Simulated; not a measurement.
# Diffusion barrier of Sn in Ag (Silver), part 3 of 3

How high is the barrier in Ag (Silver) when Sn trades places with a neighbouring Ag vacancy? Supercell of 27 sites; relaxed ends, then a climbing-image band.

DFT PBE, scalar-relativistic, plane waves, PAW.

## 4. The cell after the jump, relaxed

Sn now sits on the site that was empty.

The input, input.yaml:

```yaml
crystal:
  lattice:
    - [-6.2207678706, -6.2207678706, 0.0]
    - [0.0, -6.2207678706, 6.2207678706]
    - [-6.2207678706, 0.0, 6.2207678706]
  atoms:
    - { symbol: Sn, position: [0.3333333333, 0.0, 0.0] }
    - { symbol: Ag, position: [0.0, 0.0, 0.0] }
    - { symbol: Ag, position: [0.6666666667, 0.3333333333, 0.0] }
    - { symbol: Ag, position: [0.3333333333, 0.3333333333, 0.0] }
    - { symbol: Ag, position: [0.0, 0.3333333333, 0.0] }
    - { symbol: Ag, position: [0.6666666667, 0.6666666667, 0.0] }
    - { symbol: Ag, position: [0.3333333333, 0.6666666667, 0.0] }
    - { symbol: Ag, position: [0.0, 0.6666666667, 0.0] }
    - { symbol: Ag, position: [0.6666666667, 0.0, 0.3333333333] }
    - { symbol: Ag, position: [0.3333333333, 0.0, 0.3333333333] }
    - { symbol: Ag, position: [0.0, 0.0, 0.3333333333] }
    - { symbol: Ag, position: [0.6666666667, 0.3333333333, 0.3333333333] }
    - { symbol: Ag, position: [0.3333333333, 0.3333333333, 0.3333333333] }
    - { symbol: Ag, position: [0.0, 0.3333333333, 0.3333333333] }
    - { symbol: Ag, position: [0.6666666667, 0.6666666667, 0.3333333333] }
    - { symbol: Ag, position: [0.3333333333, 0.6666666667, 0.3333333333] }
    - { symbol: Ag, position: [1.0, 0.6666666667, 0.3333333333] }
    - { symbol: Ag, position: [0.6666666667, 0.0, 0.6666666667] }
    - { symbol: Ag, position: [0.3333333333, 0.0, 0.6666666667] }
    - { symbol: Ag, position: [0.0, 0.0, 0.6666666667] }
    - { symbol: Ag, position: [0.6666666667, 0.3333333333, 0.6666666667] }
    - { symbol: Ag, position: [0.3333333333, 0.3333333333, 0.6666666667] }
    - { symbol: Ag, position: [1.0, 0.3333333333, 0.6666666667] }
    - { symbol: Ag, position: [0.6666666667, 0.6666666667, 0.6666666667] }
    - { symbol: Ag, position: [0.3333333333, 0.6666666667, 0.6666666667] }
    - { symbol: Ag, position: [0.0, 0.6666666667, 0.6666666667] }
basis:
  ecutwfc: 420
  xc_grid: 2
kpoints:
  mp_grid: { grid: [3, 3, 3], shift: [0.0, 0.0, 0.0] }
hamiltonian:
  xc: pbe
scf:
  occupations: { method: gaussian, width: 0.1 }
output:
  forces: true
  stress: false
  eigenvalues: true
  write_density: true
  write_potential: true
  elf: true
  volumetric_format: npy
relax:
  adjacent_minimum: "off"
  f_tol: 0.02
  max_steps: 60
```

Started as:

```console
$ dft run input.yaml --threads 4 --pin off --max-ram 10240MiB --backend cpu --events-out ev --progress --plain --runs-dir out
```

The log of the run, shortened:

```text
Warning: RAYON_NUM_THREADS=4 ignored (pool sized by the plan → 4); use --threads N
[...]
Pseudopotentials: kind: paw
Pseudopotential: Sn, paw, valence charge 14, recommended cutoff 420 eV (normal), Sn.paw
Pseudopotential: Ag, paw, valence charge 19, recommended cutoff 420 eV (normal), Ag.paw
Functional definition: PBE
[...]
Crystal: 26 atoms, lattice volume = 481.462 Å³
[...]
  atom   1  Sn    -0.01479702    -0.01479702     0.00000000
  atom   2  Ag    -0.00941469    -0.00941469     0.00000000
  atom   3  Ag    -0.00186952    -0.00014985    -0.00500883
  atom   4  Ag     0.00290524     0.00461846     0.00110520
  atom   5  Ag    -0.00711207     0.00714009    -0.01329396
  atom   6  Ag     0.00461846     0.00290524    -0.00110520
  atom   7  Ag     0.00714009    -0.00711207     0.01329396
  atom   8  Ag    -0.00014985    -0.00186952     0.00500883
[...]
--- Band table (eV; the first three rows and the last of 8) ---
[...]
```

## 5. The log goes on: Sn after trading places with the vacancy, charge +0, atoms relaxed

The log, continued, shortened:

```text
[...]
--- Relaxed structure (4 steps of the walk, 4 accepted, 0 SCFs on fresh bases) ---
  F+E_penalty+E_count = -195787.39279336 eV   max|allowed force component| = 1.480e-2 eV/Å
  atoms:
    - { symbol: Sn, position: [0.34668611347994777, 3.753884934745709e-20, 3.753884934745709e-20] }
    - { symbol: Ag, position: [-0.0046378413988083745, 3.753884934745709e-20, 3.753884934745709e-20] }
[...]
    - { symbol: Ag, position: [0.3342495107914037, 0.3361113833659438, 0.6638886166340561] }
    - { symbol: Ag, position: [0.9980835147801357, 0.33331428165866434, 0.6666857183413355] }
    - { symbol: Ag, position: [0.6672786423807027, 0.6652020983472944, 0.6652020983472944] }
    - { symbol: Ag, position: [0.332326834186507, 0.6674045131951309, 0.6674045131951309] }
    - { symbol: Ag, position: [1.9899524782429623e-5, 0.6672339990301887, 0.6672339990301887] }
```

It took 2.5 min on 4 threads of Intel Xeon Platinum 8488C (Sapphire Rapids), shared host; peak memory 3.2 GiB.

Relaxation path:

```csv
step,energy from step 1 (eV/cell),largest force component (eV/Å)
1,0.0000,0.3364
2,-0.0449,0.1860
3,-0.0830,0.0148
4,-0.0830,0.0148
```

Step 1 is the start. Step 4 solves the same geometry again.

The atom that moved most is Sn1, by 0.12 Å.

For the maps the cell is shifted so that the defect's site lies at its middle.

Density in a lattice plane of the grid's cell (edges 8.80 and 8.80 Å, at 0.491 of the third edge), which holds Sn and Ag.

Values in e/Å³, 12 rows by 12 columns:
```
 0.24  3.25  3.58  0.25  0.23  2.87  3.62  0.29  0.24  2.84  3.23  0.26
 0.20  3.27 19.12  2.85  0.21  2.90 19.69  3.54  0.22  2.89 19.16  3.23
 0.23  0.24  2.58  2.46  0.24  0.24  2.55  2.75  0.25  0.24  2.89  2.84
 0.20  0.24  0.20  0.23  0.22  0.27  0.26  0.25  0.20  0.25  0.22  0.24
 0.24  2.99  3.10  0.24  0.23  1.59  2.45  0.32  0.25  2.75  3.54  0.29
 0.22  3.53 19.75  2.65  0.21  1.38 14.79  2.45  0.26  2.55 19.69  3.62
 0.24  0.28  3.33  2.66  0.23  0.22  1.38  1.59  0.27  0.24  2.90  2.87
 0.20  0.25  0.22  0.24  0.19  0.23  0.21  0.23  0.22  0.24  0.21  0.23
 0.23  2.85  3.11  0.25  0.24  2.66  2.65  0.24  0.23  2.46  2.85  0.25
 0.21  3.02 19.17  3.11  0.22  3.33 19.75  3.10  0.20  2.58 19.12  3.58
 0.25  0.25  3.02  2.85  0.25  0.28  3.53  2.99  0.24  0.24  3.27  3.25
 0.22  0.25  0.21  0.23  0.20  0.24  0.22  0.24  0.20  0.23  0.20  0.24
```
Columns run along the first of these edges and rows up along the second, over one cell in 12 and 12 even steps from the bottom left corner. Atoms in the plane (fractional): Sn at (0.50, 0.50), Ag at (0.83, 0.50), Ag at (0.16, 0.50), Ag at (0.50, 0.83), Ag at (0.83, 0.83), Ag at (0.16, 0.84), Ag at (0.50, 0.16), Ag at (0.84, 0.16), Ag at (0.17, 0.17).

ELF in the same plane.

Ten even steps from ' ' (0.00) to '@' (0.84):
```
::::--==--::::::..::--==--::::::::::----::::::::
::--**##**==::::::--++##**==::::::--++##**==::::
..::++%%@@##==::..::++%%@@##==::..::++%%@@##==::
..::--**%%%%**--..::--**%%%%**--..::--**%%%%**--
::::::--++**++--::::::--++**++--::::::--++**++--
..::::..::::::::::----::::::::::..::::::::::::::
..::::::....::::------------::::..::::::::..::::
::--==++==::::--------::----==--::::==++==::::::
::--**####++::::----::    ::----::--**####++--::
..::++%%@@%%++::::----      ::----::++%%@@%%++::
::::--++####**--::------..  ::----::::++####**--
::::::::==++==::::::----------------::::--====--
..::::....::::::..::::::----------::::....::::::
..::::::::..::::..::::::::::----::::::::::..::::
::--++**++--::::::--++**++--::::::--++**++--::::
..--**%%%%**--::..--**%%%%**--::..--**%%%%**--::
..::==##@@%%**::..::==##@@%%++::..::==##@@%%**--
::::::==**##++--::::::==**##++--::::::==**##**--
::::::::::----::::::::::--==--::..::::::::----::
::::::......::......::::..::::......::......::::
```
Columns run along the first of these edges and rows up along the second, over one cell in 24 and 20 even steps from the bottom left corner. Atoms in the plane (fractional): Sn at (0.50, 0.50), Ag at (0.83, 0.50), Ag at (0.16, 0.50), Ag at (0.50, 0.83), Ag at (0.83, 0.83), Ag at (0.16, 0.84), Ag at (0.50, 0.16), Ag at (0.84, 0.16), Ag at (0.17, 0.17).

Both are smooth fields of the valence electrons: close to the nuclei they are not physical.

## 6. The band, a jump of 2.70 Å

The two ends are the relaxed cells above.

The input, input.yaml:

```yaml
crystal:
  lattice:
    - [-6.2207678706, -6.2207678706, 0.0]
    - [0.0, -6.2207678706, 6.2207678706]
    - [-6.2207678706, 0.0, 6.2207678706]
  atoms:
    - { symbol: Sn, position: [0.6533138523, 0.0, 0.0] }
    - { symbol: Ag, position: [0.0046378167, 0.0, 0.0] }
    - { symbol: Ag, position: [0.6671819295, 0.3357049194, 0.0001791093] }
    - { symbol: Ag, position: [0.3298278623, 0.3343389111, 0.0003366183] }
    - { symbol: Ag, position: [0.0050372414, 0.3288027444, -5.3286e-05] }
    - { symbol: Ag, position: [0.6645033917, 0.6656610889, -0.0003366183] }
    - { symbol: Ag, position: [0.3337866997, 0.6711972556, 5.3286e-05] }
    - { symbol: Ag, position: [0.0030659582, 0.6642950806, -0.0001791093] }
    - { symbol: Ag, position: [0.6671819295, 0.0001791093, 0.3357049194] }
    - { symbol: Ag, position: [0.3298278623, 0.0003366183, 0.3343389111] }
    - { symbol: Ag, position: [0.0050372414, -5.3286e-05, 0.3288027444] }
    - { symbol: Ag, position: [0.6676731689, 0.3325954894, 0.3325954894] }
    - { symbol: Ag, position: [0.3327213672, 0.3347978978, 0.3347978978] }
    - { symbol: Ag, position: [-1.9891e-05, 0.332765996, 0.332765996] }
    - { symbol: Ag, position: [0.6657504989, 0.6638886169, 0.3361113831] }
    - { symbol: Ag, position: [0.3327534099, 0.6688423226, 0.3311576774] }
    - { symbol: Ag, position: [1.0019164791, 0.6666857142, 0.3333142858] }
    - { symbol: Ag, position: [0.6645033917, -0.0003366183, 0.6656610889] }
    - { symbol: Ag, position: [0.3337866997, 5.3286e-05, 0.6711972556] }
    - { symbol: Ag, position: [0.0030659582, -0.0001791093, 0.6642950806] }
    - { symbol: Ag, position: [0.6657504989, 0.3361113831, 0.6638886169] }
    - { symbol: Ag, position: [0.3327534099, 0.3311576774, 0.6688423226] }
    - { symbol: Ag, position: [1.0019164791, 0.3333142858, 0.6666857142] }
    - { symbol: Ag, position: [0.6655121009, 0.667234004, 0.667234004] }
    - { symbol: Ag, position: [0.3328641477, 0.6674045106, 0.6674045106] }
    - { symbol: Ag, position: [0.0023171628, 0.6652021022, 0.6652021022] }
basis:
  ecutwfc: 420
  xc_grid: 2
kpoints:
  mp_grid: { grid: [3, 3, 3], shift: [0.0, 0.0, 0.0] }
hamiltonian:
  xc: pbe
scf:
  occupations: { method: gaussian, width: 0.1 }
output:
  forces: true
neb:
  images: 5
  f_tol: 0.05
  max_iterations: 70
  order_check: false
  final_atoms:
    - { symbol: Sn, position: [0.3466861135, 0.0, 0.0] }
    - { symbol: Ag, position: [-0.0046378414, 0.0, 0.0] }
    - { symbol: Ag, position: [0.6662132934, 0.3288027464, -5.32779e-05] }
    - { symbol: Ag, position: [0.3354966146, 0.3343389041, 0.0003366174] }
    - { symbol: Ag, position: [-0.0030659567, 0.3357049212, 0.000179108] }
    - { symbol: Ag, position: [0.6701721361, 0.6656610959, -0.0003366174] }
    - { symbol: Ag, position: [0.3328180725, 0.6642950788, -0.000179108] }
    - { symbol: Ag, position: [-0.0050372382, 0.6711972536, 5.32779e-05] }
    - { symbol: Ag, position: [0.6662132934, -5.32779e-05, 0.3288027464] }
    - { symbol: Ag, position: [0.3354966146, 0.0003366174, 0.3343389041] }
    - { symbol: Ag, position: [-0.0030659567, 0.000179108, 0.3357049212] }
    - { symbol: Ag, position: [0.6671358606, 0.3325954868, 0.3325954868] }
    - { symbol: Ag, position: [0.3344878976, 0.332766001, 0.332766001] }
    - { symbol: Ag, position: [-0.0023171609, 0.3347979017, 0.3347979017] }
    - { symbol: Ag, position: [0.6672465968, 0.668842317, 0.331157683] }
    - { symbol: Ag, position: [0.3342495108, 0.6638886166, 0.3361113834] }
    - { symbol: Ag, position: [0.9980835148, 0.6666857183, 0.3333142817] }
    - { symbol: Ag, position: [0.6701721361, -0.0003366174, 0.6656610959] }
    - { symbol: Ag, position: [0.3328180725, -0.000179108, 0.6642950788] }
    - { symbol: Ag, position: [-0.0050372382, 5.32779e-05, 0.6711972536] }
    - { symbol: Ag, position: [0.6672465968, 0.331157683, 0.668842317] }
    - { symbol: Ag, position: [0.3342495108, 0.3361113834, 0.6638886166] }
    - { symbol: Ag, position: [0.9980835148, 0.3333142817, 0.6666857183] }
    - { symbol: Ag, position: [0.6672786424, 0.6652020983, 0.6652020983] }
    - { symbol: Ag, position: [0.3323268342, 0.6674045132, 0.6674045132] }
    - { symbol: Ag, position: [1.98995e-05, 0.667233999, 0.667233999] }
```

Started as:

```console
$ dft run input.yaml --threads 4 --pin off --max-ram 10240MiB --backend cpu --events-out ev --progress --plain --runs-dir out
```

The log of the run, shortened:

```text
Warning: neb: disabling space-group detection — the band's intermediate images generally break the endpoint symmetry, so no spatial operation reduces the k-mesh or symmetrises the density, except that a semilocal band can use its path's symmetry ahead of convergence; time reversal is [...]
Warning: RAYON_NUM_THREADS=4 ignored (pool sized by the plan → 4); use --threads N
[...]
[... 3 set-up lines as earlier in the session ...]
[...]
k-points: 14 of 27 (time reversal used)
[...]
SCF iter   1: F=—  HF=-195787.387235 eV  |F-HF|=—  |Δ(HF+E_count)|=         —  Δρ=1.44e-3  dr2=2.10e-2  ethr=1.77e-3  ⟨swp⟩=5.0  Hψ=12625  notcnv=0  defer=337
[...]
NSCF: frozen V_eff on 14 k-points
NEB image 6
[...]
NSCF: frozen V_eff on 14 k-points
NEB end point (image 0): max|allowed force component| = 1.479e-2 eV/Å (the criterion of neb.relax_end_points is 1.000e-2)
NEB end point (image 6): max|allowed force component| = 1.479e-2 eV/Å (the criterion of neb.relax_end_points is 1.000e-2)
NEB image 1
[...]
NEB image 2
[...]
NEB image 3
[...]
SCF iter   2: F=—  HF=-195786.600680 eV  |F-HF|=—  |Δ(HF+E_count)|=   7.16e-3  Δρ=8.61e-4  dr2=5.92e-3  ethr=3.94e-6  ⟨swp⟩=2.1  Hψ=6671  notcnv=0  defer=400
```

## 7. More of the same log: climbing-image band for the jump of Sn by 2.70 Å

Output, continued, shortened:

```text
SCF iter   3: F=—  HF=-195786.600154 eV  |F-HF|=—  |Δ(HF+E_count)|=   5.26e-4  Δρ=2.90e-4  dr2=6.73e-4  ethr=1.21e-6  ⟨swp⟩=2.0  Hψ=5513  notcnv=0  defer=400
[...]
NEB image 4
[...]
NEB image 5
[...]
SCF iter   8: F=-195787.190422 eV  HF=-195787.190422 eV  |F-HF|=4.07e-9  |Δ(HF+E_count)|=   5.23e-8  Δρ=1.75e-6  dr2=1.48e-8  ethr=2.04e-11  ⟨swp⟩=4.0  Hψ=12874  notcnv=0
[...]
    - { symbol: Ag, position: [0.33764609401879475, 0.328572199340302, 0.6714278018642598] }
    - { symbol: Ag, position: [1.0000000014703427, 0.33225866538291743, 0.6677413333525826] }
    - { symbol: Ag, position: [0.6667172496972806, 0.6616204124608949, 0.6616204123534026] }
    - { symbol: Ag, position: [0.3288219165002052, 0.6711780816666609, 0.6711780820180685] }
    - { symbol: Ag, position: [0.010041925995784906, 0.6616204124542282, 0.6616204118987339] }
```

Run time: 20 min. Hardware: 4 threads of Intel Xeon Platinum 8488C (Sapphire Rapids), shared host; peak memory 7.7 GiB.

## 8. Images and barrier

The 5 inner images lie between the fixed ends 0 and 6. Energy is taken from image 0, and the path length is the program's own coordinate along the band.

| image | path (Å) | energy (eV) | Sn1 x y z (Å) | band force (eV/Å) |
| --- | --- | --- | --- | --- |
| 0 | 0.000 | 0.0000 | -4.06 -4.06 0.00 | - |
| 1 | 0.485 | 0.0741 | -3.79 -3.79 0.00 | 0.017 |
| 2 | 0.970 | 0.2291 | -3.46 -3.46 0.00 | 0.027 |
| 3* | 1.457 | 0.2995 | -3.11 -3.11 0.00 | 0.005 |
| 4 | 1.944 | 0.2291 | -2.77 -2.77 0.00 | 0.027 |
| 5 | 2.429 | 0.0741 | -2.44 -2.44 0.00 | 0.017 |
| 6 | 2.914 | 0.0000 | -2.16 -2.16 0.00 | - |

The star marks the climbing image.

image, energy (eV) and a bar:
```
        0      0.000 
        1      0.074 #######
        2      0.229 #######################
        3      0.299 ##############################
        4      0.229 #######################
        5      0.074 #######
        6      0.000
```

The top of the band by iteration:

```csv
iteration,highest image above image 0 (eV),largest band force (eV/Å)
1,0.7941,1.088
2,0.3291,0.130
3,0.3008,0.023
4,0.2995,0.027
```

The band as a trajectory file:

```xyz
26
Lattice="-6.221 -6.221 0.000 0.000 -6.221 6.221 -6.221 0.000 6.221" Properties=species:S:1:pos:R:3 pbc="T T T" image=0 dE=0.0000
Sn   -4.064   -4.064    0.000
Ag   -0.029   -0.029    0.000
Ag   -4.151   -6.239    2.089
Ag   -2.054   -4.132    2.082
Ag   -0.031   -2.077    2.045
Ag   -4.132   -8.275    4.139
Ag   -2.077   -6.252    4.176
Ag   -0.018   -4.151    4.131
Ag   -6.239   -4.151    2.089
Ag   -4.132   -2.054    2.082
Ag   -2.077   -0.031    2.045
Ag   -6.222   -6.222    4.138
Ag   -4.152   -4.152    4.165
Ag   -2.070   -2.070    4.140
Ag   -6.232   -8.271    6.221
Ag   -4.130   -6.231    6.221
Ag   -8.306  -10.380    6.221
Ag   -8.275   -4.132    4.139
Ag   -6.252   -2.077    4.176
Ag   -4.151   -0.018    4.131
Ag   -8.271   -6.232    6.221
Ag   -6.231   -4.130    6.221
Ag  -10.380   -8.306    6.221
Ag   -8.291   -8.291    8.301
Ag   -6.222   -6.222    8.304
Ag   -4.152   -4.152    8.276
26
Lattice="-6.221 -6.221 0.000 0.000 -6.221 6.221 -6.221 0.000 6.221" Properties=species:S:1:pos:R:3 pbc="T T T" image=1 dE=0.0741
Sn   -3.785   -3.785    0.000
Ag   -0.010   -0.010    0.000
Ag   -4.145   -6.193    2.027
Ag   -2.025   -4.150    2.188
Ag   -0.043   -2.078    2.028
Ag   -4.150   -8.246    4.032
Ag   -2.078   -6.264    4.193
Ag    0.027   -4.145    4.193
Ag   -6.193   -4.145    2.027
Ag   -4.150   -2.025    2.188
Ag   -2.078   -0.043    2.028
Ag   -6.221   -6.221    4.107
Ag   -4.171   -4.171    4.189
Ag   -2.059   -2.059    4.179
Ag   -6.209   -8.275    6.221
Ag   -4.139   -6.266    6.221
Ag   -8.309  -10.389    6.221
Ag   -8.246   -4.150    4.032
Ag   -6.264   -2.078    4.193
Ag   -4.145    0.027    4.193
Ag   -8.275   -6.209    6.221
Ag   -6.266   -4.139    6.221
Ag  -10.389   -8.309    6.221
Ag   -8.279   -8.279    8.262
Ag   -6.221   -6.221    8.334
Ag   -4.171   -4.171    8.252
26
Lattice="-6.221 -6.221 0.000 0.000 -6.221 6.221 -6.221 0.000 6.221" Properties=species:S:1:pos:R:3 pbc="T T T" image=2 dE=0.2291
Sn   -3.455   -3.455    0.000
Ag   -0.007   -0.007    0.000
Ag   -4.143   -6.172    2.007
Ag   -2.013   -4.176    2.250
Ag   -0.052   -2.080    2.015
Ag   -4.176   -8.234    3.971
Ag   -2.080   -6.273    4.206
Ag    0.049   -4.143    4.214
Ag   -6.172   -4.143    2.007
Ag   -4.176   -2.013    2.250
Ag   -2.080   -0.052    2.015
Ag   -6.221   -6.221    4.097
Ag   -4.177   -4.177    4.201
Ag   -2.050   -2.050    4.198
Ag   -6.187   -8.291    6.221
Ag   -4.140   -6.277    6.221
Ag   -8.299  -10.384    6.221
Ag   -8.234   -4.176    3.971
Ag   -6.273   -2.080    4.206
Ag   -4.143    0.049    4.214
Ag   -8.291   -6.187    6.221
Ag   -6.277   -4.140    6.221
Ag  -10.384   -8.299    6.221
Ag   -8.271   -8.271    8.244
Ag   -6.221   -6.221    8.344
Ag   -4.177   -4.177    8.240
26
Lattice="-6.221 -6.221 0.000 0.000 -6.221 6.221 -6.221 0.000 6.221" Properties=species:S:1:pos:R:3 pbc="T T T" image=3 dE=0.2995
Sn   -3.110   -3.110    0.000
Ag    0.000    0.000    0.000
Ag   -4.139   -6.161    2.003
Ag   -2.026   -4.195    2.277
Ag   -0.060   -2.082    2.003
Ag   -4.195   -8.247    3.943
Ag   -2.082   -6.281    4.218
Ag    0.060   -4.139    4.218
Ag   -6.161   -4.139    2.003
Ag   -4.195   -2.026    2.277
Ag   -2.082   -0.060    2.003
Ag   -6.221   -6.221    4.091
Ag   -4.178   -4.178    4.210
Ag   -2.043   -2.043    4.210
Ag   -6.164   -8.297    6.221
Ag   -4.144   -6.277    6.221
Ag   -8.288  -10.375    6.221
Ag   -8.247   -4.195    3.943
Ag   -6.281   -2.082    4.218
Ag   -4.139    0.060    4.218
Ag   -8.297   -6.164    6.221
Ag   -6.277   -4.144    6.221
Ag  -10.375   -8.288    6.221
Ag   -8.263   -8.263    8.232
Ag   -6.221   -6.221    8.350
Ag   -4.178   -4.178    8.232
26
Lattice="-6.221 -6.221 0.000 0.000 -6.221 6.221 -6.221 0.000 6.221" Properties=species:S:1:pos:R:3 pbc="T T T" image=4 dE=0.2291
Sn   -2.766   -2.766    0.000
Ag    0.007    0.007    0.000
Ag   -4.141   -6.169    2.015
Ag   -2.044   -4.208    2.250
Ag   -0.049   -2.078    2.007
Ag   -4.208   -8.265    3.971
Ag   -2.078   -6.269    4.214
Ag    0.052   -4.141    4.206
Ag   -6.169   -4.141    2.015
Ag   -4.208   -2.044    2.250
Ag   -2.078   -0.049    2.007
Ag   -6.221   -6.221    4.097
Ag   -4.170   -4.170    4.198
Ag   -2.044   -2.044    4.201
Ag   -6.164   -8.301    6.221
Ag   -4.151   -6.254    6.221
Ag   -8.278  -10.363    6.221
Ag   -8.265   -4.208    3.971
Ag   -6.269   -2.078    4.214
Ag   -4.141    0.052    4.206
Ag   -8.301   -6.164    6.221
Ag   -6.254   -4.151    6.221
Ag  -10.363   -8.278    6.221
Ag   -8.265   -8.265    8.240
Ag   -6.221   -6.221    8.344
Ag   -4.170   -4.170    8.244
26
Lattice="-6.221 -6.221 0.000 0.000 -6.221 6.221 -6.221 0.000 6.221" Properties=species:S:1:pos:R:3 pbc="T T T" image=5 dE=0.0741
Sn   -2.436   -2.436    0.000
Ag    0.010    0.010    0.000
Ag   -4.143   -6.177    2.028
Ag   -2.071   -4.196    2.188
Ag   -0.027   -2.076    2.027
Ag   -4.196   -8.292    4.032
Ag   -2.076   -6.248    4.193
Ag    0.043   -4.143    4.193
Ag   -6.177   -4.143    2.028
Ag   -4.196   -2.071    2.188
Ag   -2.076   -0.027    2.027
Ag   -6.220   -6.220    4.107
Ag   -4.162   -4.162    4.179
Ag   -2.049   -2.049    4.189
Ag   -6.175   -8.302    6.221
Ag   -4.166   -6.233    6.221
Ag   -8.273  -10.354    6.221
Ag   -8.292   -4.196    4.032
Ag   -6.248   -2.076    4.193
Ag   -4.143    0.043    4.193
Ag   -8.302   -6.175    6.221
Ag   -6.233   -4.166    6.221
Ag  -10.354   -8.273    6.221
Ag   -8.270   -8.270    8.252
Ag   -6.220   -6.220    8.334
Ag   -4.162   -4.162    8.262
26
Lattice="-6.221 -6.221 0.000 0.000 -6.221 6.221 -6.221 0.000 6.221" Properties=species:S:1:pos:R:3 pbc="T T T" image=6 dE=0.0000
Sn   -2.157   -2.157    0.000
Ag    0.029    0.029    0.000
Ag   -4.144   -6.190    2.045
Ag   -2.089   -4.167    2.082
Ag    0.018   -2.069    2.089
Ag   -4.167   -8.310    4.139
Ag   -2.069   -6.203    4.131
Ag    0.031   -4.144    4.176
Ag   -6.190   -4.144    2.045
Ag   -4.167   -2.089    2.082
Ag   -2.069    0.018    2.089
Ag   -6.219   -6.219    4.138
Ag   -4.151   -4.151    4.140
Ag   -2.068   -2.068    4.165
Ag   -6.211   -8.311    6.221
Ag   -4.170   -6.209    6.221
Ag   -8.282  -10.356    6.221
Ag   -8.310   -4.167    4.139
Ag   -6.203   -2.069    4.131
Ag   -4.144    0.031    4.176
Ag   -8.311   -6.211    6.221
Ag   -6.209   -4.170    6.221
Ag  -10.356   -8.282    6.221
Ag   -8.289   -8.289    8.276
Ag   -6.219   -6.219    8.304
Ag   -4.151   -4.151    8.301
```

## 9. Summary of results

The summary covers parts 1 to 3.

| quantity | value |
| --- | --- |
| barrier forwards | 0.30 eV |
| barrier backwards | 0.30 eV |
| second end relative to first | 0.000 eV |
| highest image | 3 of 0 to 6, climbing |
| band iterations | 4 |
| neighbours of Sn at the start; at the top | 4 Ag at 2.89 Å, 2 Ag at 2.96 Å, 4 Ag at 3.02 Å, 1 Ag at 3.09 Å; 4 Ag at 2.75 Å |

In words: The barrier from the first end is 0.30 eV, 12 times kT at 300 K; with a typical attempt rate of 10^13 per second that is roughly 10^8 events a second. The two ends lie within 1 meV of each other. The input switches the test of curvatures off, so the top was not shown to be a first-order saddle. The small cell leaves errors of about a tenth of an eV.
